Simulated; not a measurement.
# Si2H6O3: one molecule under many settings, part 2 of 2

Gaussian basis; the settings change from run to run. The steps go on from the part before.

## 7. wB97M-V/cc-pVTZ

Options: atoms shaken by 0.03 Å, density fitting with cc-pVTZ-jkfit.

Input file in.yaml:

```yaml
crystal:
  periodic: [false, false, false]
  atoms:
    - {symbol: O, position_ang: [-0.548903, 1.972782, 0.951906]}
    - {symbol: Si, position_ang: [0.647833, 1.281099, 0.153529]}
    - {symbol: Si, position_ang: [0.214443, -1.033546, 0.031261]}
    - {symbol: O, position_ang: [0.587241, -1.584349, -1.451436]}
    - {symbol: O, position_ang: [-1.402175, -0.941756, 0.382226]}
    - {symbol: H, position_ang: [-1.391161, 1.381693, 1.038048]}
    - {symbol: H, position_ang: [1.862360, 1.715116, 0.912463]}
    - {symbol: H, position_ang: [0.711702, 1.901564, -1.178945]}
    - {symbol: H, position_ang: [1.052018, -1.826408, 0.894265]}
    - {symbol: H, position_ang: [0.343775, -1.078619, -2.256037]}
    - {symbol: H, position_ang: [-1.777763, -1.830580, 0.545304]}
basis:
  gaussian: {orbitals: cc-pVTZ, fitting: {mean_field: cc-pVTZ-jkfit}}
hamiltonian: {xc: {name: wB97M-V}}
```

Launch:

```bash
$ dft run in.yaml --threads 4 --pin off --events-out ev --progress --plain --max-ram 10444MiB
```

The program printed, shortened:

```text
Functional definition: wB97M-V
  name "wB97M-V"
  cite "Mardirossian & Head-Gordon, J. Chem. Phys. 144, 214110 (2016) doi:10.1063/1.4952647"
  cite "Becke, J. Chem. Phys. 107, 8554 (1997) doi:10.1063/1.475007"
  cite "Vydrov & Van Voorhis, J. Chem. Phys. 133, 244103 (2010) doi:10.1063/1.3521275"
  # Of w^i u^j: cxij and so on, Table III.
[...]
  gx(w, u) = 1 - cx + cx01*u + cx10*w
  gss(w, u) = css00 + css04*u^4 + css10*w + css20*w^2 + css43*w^4*u^3
  gos(w, u) = cos00 + cos10*w + (cos20 + cos21*u)*w^2 + (cos60 + cos61*u)*w^6
[...]
      + integral(e_c_pw_mod_opposite_spin*gos(b97_w_opposite, b97_u_opposite)) + vv10(b, c)
659 factors; integrals over basis functions are off by at most 7.4e-1 eV
659 factors; integrals over basis functions are off by at most 4.4e-7 eV
[...]
mean field -21997.31846287 eV, -808.3865431926 hartree, gradient 8.5e-5 eV, S^2 0.000000; 0 other end points of the search recorded, 0 dependent functions left out
reference -21997.31851572 eV, -808.3865451348 hartree; 29, 29 occupied and 213, 213 virtual orbitals, 659 factors
Total energy: -21997.31851572 eV, -808.3865451348 hartree
```

Wall time 7.5 s (4 threads of Arm Neoverse V2, shared host); peak memory 0.76 GiB.

## 8. CAM-B3LYP/6-31G

Set apart from the defaults: unrestricted orbitals, D3(BJ) dispersion, relativity set to none.

Input file in.yaml:

```yaml
crystal:
  periodic: [false, false, false]
  atoms:
    - {symbol: O, position_ang: [-0.668700, 1.990678, 0.967245]}
    - {symbol: Si, position_ang: [0.619336, 1.346036, 0.155956]}
    - {symbol: Si, position_ang: [0.241803, -0.972999, 0.015334]}
    - {symbol: O, position_ang: [0.571212, -1.631520, -1.457434]}
    - {symbol: O, position_ang: [-1.372183, -0.987788, 0.394878]}
    - {symbol: H, position_ang: [-1.419880, 1.395567, 1.038520]}
    - {symbol: H, position_ang: [1.869008, 1.701574, 0.878072]}
    - {symbol: H, position_ang: [0.726555, 1.919540, -1.219533]}
    - {symbol: H, position_ang: [0.989011, -1.853785, 0.949072]}
    - {symbol: H, position_ang: [0.312757, -1.130848, -2.233143]}
    - {symbol: H, position_ang: [-1.803621, -1.833555, 0.531633]}
basis:
  gaussian: {orbitals: 6-31G}
magnetization: {spin_polarized: true, initial_magnetization: 0}
hamiltonian: {xc: {name: CAM-B3LYP}, dispersion: d3bj, pseudopotentials: {relativity: none}}
output: {forces: true}
```

Launched as before.

The program printed, shortened:

```text
Functional definition: CAM-B3LYP
  name "CAM-B3LYP"
  cite "Yanai, Tew & Handy, Chem. Phys. Lett. 393, 51 (2004) doi:10.1016/j.cplett.2004.06.011"
  cite "Iikura, Tsuneda, Yanai & Hirao, J. Chem. Phys. 115, 3540 (2001) doi:10.1063/1.1383587"
  cite "Becke, Phys. Rev. A 38, 3098 (1988) doi:10.1103/PhysRevA.38.3098"
  cite "Lee, Yang & Parr, Phys. Rev. B 37, 785 (1988) doi:10.1103/PhysRevB.37.785"
  cite "Vosko, Wilk & Nusair, Can. J. Phys. 58, 1200 (1980) doi:10.1139/p80-159"
[...]
  # Exact exchange under (alpha + beta erf(omega r))/r, Becke's under what is left of 1/r.
[...]
697 factors; integrals over basis functions are off by at most 2.5e-4 eV
363 factors; integrals over basis functions are off by at most 6.1e-6 eV
[...]
mean field -21989.26706732 eV, -808.0906598635 hartree, gradient 3.1e-5 eV, S^2 0.000000; 0 other end points of the search recorded, 0 dependent functions left out
[...]
Atom 1 at     0.619336     1.346036     0.155956 Å, force     2.128374    -0.590765    -1.205870 eV/Å
Atom 2 at     0.241803    -0.972999     0.015334 Å, force     1.975615     1.124146     1.876339 eV/Å
Atom 3 at     0.571212    -1.631520    -1.457434 Å, force     0.359073    -0.710867    -1.674470 eV/Å
Atom 4 at    -1.372183    -0.987788     0.394878 Å, force    -1.664389     0.128191     0.424992 eV/Å
Atom 5 at    -1.419880     1.395567     1.038520 Å, force    -0.887714    -0.097572     0.330193 eV/Å
Atom 6 at     1.869008     1.701574     0.878072 Å, force     0.168911    -0.057427     0.077115 eV/Å
Atom 7 at     0.726555     1.919540    -1.219533 Å, force     0.044315     0.000116    -0.222815 eV/Å
Atom 8 at     0.989011    -1.853785     0.949072 Å, force     0.095237    -0.109295     0.111026 eV/Å
Atom 9 at     0.312757    -1.130848    -2.233143 Å, force     0.034308    -0.070332    -0.884493 eV/Å
Atom 10 at    -1.803621    -1.833555     0.531633 Å, force    -0.752800    -0.302216     0.191157 eV/Å
Dipole moment:    -0.126241    -0.432548    -0.192708 e Å
```

Run time: 1.9 s. Hardware: 4 threads of Arm Neoverse V2, shared host.

Largest force 2.947 eV/Å, dipole 2.35 D, ⟨S²⟩ 0.000.

## 9. B3LYP/aug-pcseg-2

Options: charge +1, multiplicity 2, atoms shaken by 0.15 Å, D3(BJ) dispersion.

Input file in.yaml:

```yaml
crystal:
  periodic: [false, false, false]
  atoms:
    - {symbol: O, position_ang: [-0.587927, 2.054234, 0.874151]}
    - {symbol: Si, position_ang: [0.313851, 1.336843, -0.034386]}
    - {symbol: Si, position_ang: [0.378681, -1.052532, -0.011524]}
    - {symbol: O, position_ang: [0.782136, -1.729819, -1.616104]}
    - {symbol: O, position_ang: [-1.573126, -0.876368, 0.387042]}
    - {symbol: H, position_ang: [-1.287059, 1.417410, 1.280226]}
    - {symbol: H, position_ang: [1.981323, 1.656375, 1.021097]}
    - {symbol: H, position_ang: [0.717064, 2.129103, -0.990547]}
    - {symbol: H, position_ang: [1.018113, -1.754302, 0.986049]}
    - {symbol: H, position_ang: [0.279426, -1.133992, -2.130712]}
    - {symbol: H, position_ang: [-1.829044, -1.828634, 0.619654]}
basis:
  gaussian: {orbitals: aug-pcseg-2}
total_charge: 1
magnetization: {spin_polarized: true, initial_magnetization: 1}
hamiltonian: {xc: {name: B3LYP}, dispersion: d3bj}
output: {forces: true}
```

Launched as before.

The program printed, shortened:

```text
Functional definition: B3LYP
  name "B3LYP"
  cite "Stephens, Devlin, Chabalowski & Frisch, J. Phys. Chem. 98, 11623 (1994) doi:10.1021/j100096a001"
  cite "Becke, Phys. Rev. A 38, 3098 (1988) doi:10.1103/PhysRevA.38.3098"
  cite "Lee, Yang & Parr, Phys. Rev. B 37, 785 (1988) doi:10.1103/PhysRevB.37.785"
  cite "Vosko, Wilk & Nusair, Can. J. Phys. 58, 1200 (1980) doi:10.1139/p80-159"
[...]
1643 factors; their error is unknown
[...]
mean field -21989.79104039 eV, -808.1099155187 hartree, gradient 5.7e-5 eV, S^2 0.759274; 0 other end points of the search recorded, 0 dependent functions left out
[...]
reference -21989.79137579 eV, -808.1099278445 hartree; 29, 28 occupied and 347, 348 virtual orbitals, 1643 factors
Total energy: -21990.25519111 eV, -808.1269727429 hartree
Atom 0 at    -0.587927     2.054234     0.874151 Å, force    -6.749316     1.160187     5.275884 eV/Å
Atom 1 at     0.313851     1.336843    -0.034386 Å, force     4.436667    -5.373577    -1.324038 eV/Å
Atom 2 at     0.378681    -1.052532    -0.011524 Å, force    -3.760205    -0.267065    -3.251217 eV/Å
Atom 3 at     0.782136    -1.729819    -1.616104 Å, force    -0.248299     0.977620     4.666421 eV/Å
Atom 4 at    -1.573126    -0.876368     0.387042 Å, force     3.765719    -2.151405    -0.378472 eV/Å
Atom 5 at    -1.287059     1.417410     1.280226 Å, force     1.139803     1.782384    -0.209867 eV/Å
Atom 6 at     1.981323     1.656375     1.021097 Å, force    -0.367408    -0.326534    -0.267758 eV/Å
Atom 7 at     0.717064     2.129103    -0.990547 Å, force     1.510913     2.569000    -3.520584 eV/Å
Atom 8 at     1.018113    -1.754302     0.986049 Å, force     1.005086    -0.935822     1.455887 eV/Å
Atom 9 at     0.279426    -1.133992    -2.130712 Å, force    -0.851553     0.676892    -2.064186 eV/Å
Atom 10 at    -1.829044    -1.828634     0.619654 Å, force     0.118592     1.888321    -0.382069 eV/Å
Dipole moment:     0.322806     0.389135     0.315948 e Å
```

It took 20 s on 4 threads of Arm Neoverse V2, shared host; peak memory 1.8 GiB.

Largest force 8.645 eV/Å, ⟨S²⟩ 0.759.

## 10. SPW92/def2-TZVPD

Set apart from the defaults: a grid of angular degree 11.

Input file in.yaml:

```yaml
crystal:
  periodic: [false, false, false]
  atoms:
    - {symbol: O, position_ang: [-0.668700, 1.990678, 0.967245]}
    - {symbol: Si, position_ang: [0.619336, 1.346036, 0.155956]}
    - {symbol: Si, position_ang: [0.241803, -0.972999, 0.015334]}
    - {symbol: O, position_ang: [0.571212, -1.631520, -1.457434]}
    - {symbol: O, position_ang: [-1.372183, -0.987788, 0.394878]}
    - {symbol: H, position_ang: [-1.419880, 1.395567, 1.038520]}
    - {symbol: H, position_ang: [1.869008, 1.701574, 0.878072]}
    - {symbol: H, position_ang: [0.726555, 1.919540, -1.219533]}
    - {symbol: H, position_ang: [0.989011, -1.853785, 0.949072]}
    - {symbol: H, position_ang: [0.312757, -1.130848, -2.233143]}
    - {symbol: H, position_ang: [-1.803621, -1.833555, 0.531633]}
basis:
  gaussian: {orbitals: def2-TZVPD, final_grid: {core_spheres: 5, valence_spheres: 4, degree: 11}}
hamiltonian: {xc: {name: SPW92}}
```

The command is unchanged.

The program printed:

```text
Functional definition: SPW92
  name "SPW92"
  cite "Dirac, Proc. Camb. Phil. Soc. 26, 376 (1930) doi:10.1017/S0305004100016108"
  cite "Slater, Phys. Rev. 81, 385 (1951) doi:10.1103/PhysRev.81.385"
  cite "Perdew & Wang, Phys. Rev. B 45, 13244 (1992) doi:10.1103/PhysRevB.45.13244"
  exchange = slater_x
  correlation = pw_c
1408 factors; their error is unknown
mean field evaluation 1: about -21876.6603 eV, gradient 1.0e2 eV
mean field evaluation 2: about -21780.8273 eV, gradient 2.4e2 eV
mean field evaluation 4: about -21893.0107 eV, gradient 1.5e1 eV
mean field evaluation 8: about -21893.4776 eV, gradient 9.5e-1 eV
mean field evaluation 16: about -21893.4605 eV, gradient 1.2e-3 eV
mean field -21893.46048497 eV, -804.5698329020 hartree, gradient 3.0e-5 eV, S^2 0.000000; 0 other end points of the search recorded, 0 dependent functions left out
reference -21893.46055998 eV, -804.5698356587 hartree; 29, 29 occupied and 231, 231 virtual orbitals, 1408 factors
Total energy: -21893.46055998 eV, -804.5698356587 hartree
```

It took 1.1 s on 4 threads of Arm Neoverse V2, shared host.

## 11. All runs side by side

| level | charge | multiplicity | geometry | functions | energy (eV) | time |
| --- | --- | --- | --- | --- | --- | --- |
| r2SCANh/ANO-RCC-VTZP | 0 | 1 | relaxed | 242 | -21989.111 | 9 s |
| r2SCAN0/ANO-RCC-VTZP | 0 | 1 | relaxed | 242 | -22033.432 | 8 s |
| PBEsol/cc-pVTZ | 0 | 1 | relaxed | 242 | -21936.122 | 15 s |
| BLYP/def2-TZVP | 1 | 2 | relaxed | 203 | -21990.467 | 7 s |
| wB97X/def2-TZVPD | 0 | 1 | shaken | 260 | -21997.484 | 48 s |
| wB97M-V/cc-pVTZ | 0 | 1 | shaken | 242 | -21997.319 | 7.5 s |
| CAM-B3LYP/6-31G | 0 | 1 | relaxed | 65 | -21989.468 | 1.9 s |
| B3LYP/aug-pcseg-2 | 1 | 2 | shaken | 376 | -21990.255 | 20 s |
| SPW92/def2-TZVPD | 0 | 1 | relaxed | 260 | -21893.461 | 1.1 s |

## 12. What came out

This closing draws on all 2 parts.

| quantity | value |
| --- | --- |
| runs | 9 |
| quickest | SPW92/def2-TZVPD, 1.1 s |
| slowest | wB97X/def2-TZVPD, 48 s |
| spread of total energies, same state and geometry | 140.0 eV |
| dipole, same state and geometry | 2.16 to 2.35 D |

What this shows: Run time spans a factor of 41, from SPW92/def2-TZVPD to wB97X/def2-TZVPD. The jobs differ in tasks and options as well as level. The totals spread over 140 eV; they can't be compared across methods or bases. Some of these runs are scalar-relativistic and others not, which shifts the totals of all-electron atoms past neon by several eV an atom and more; core potentials, where a basis has them, take the core out of the total altogether. At the PBE0-D4/def2-TZVP geometry and in the same state, the sound runs without point charges leave forces up to 2.95 eV/Å (CAM-B3LYP/6-31G), against 9.2 eV/Å where the atoms were moved.
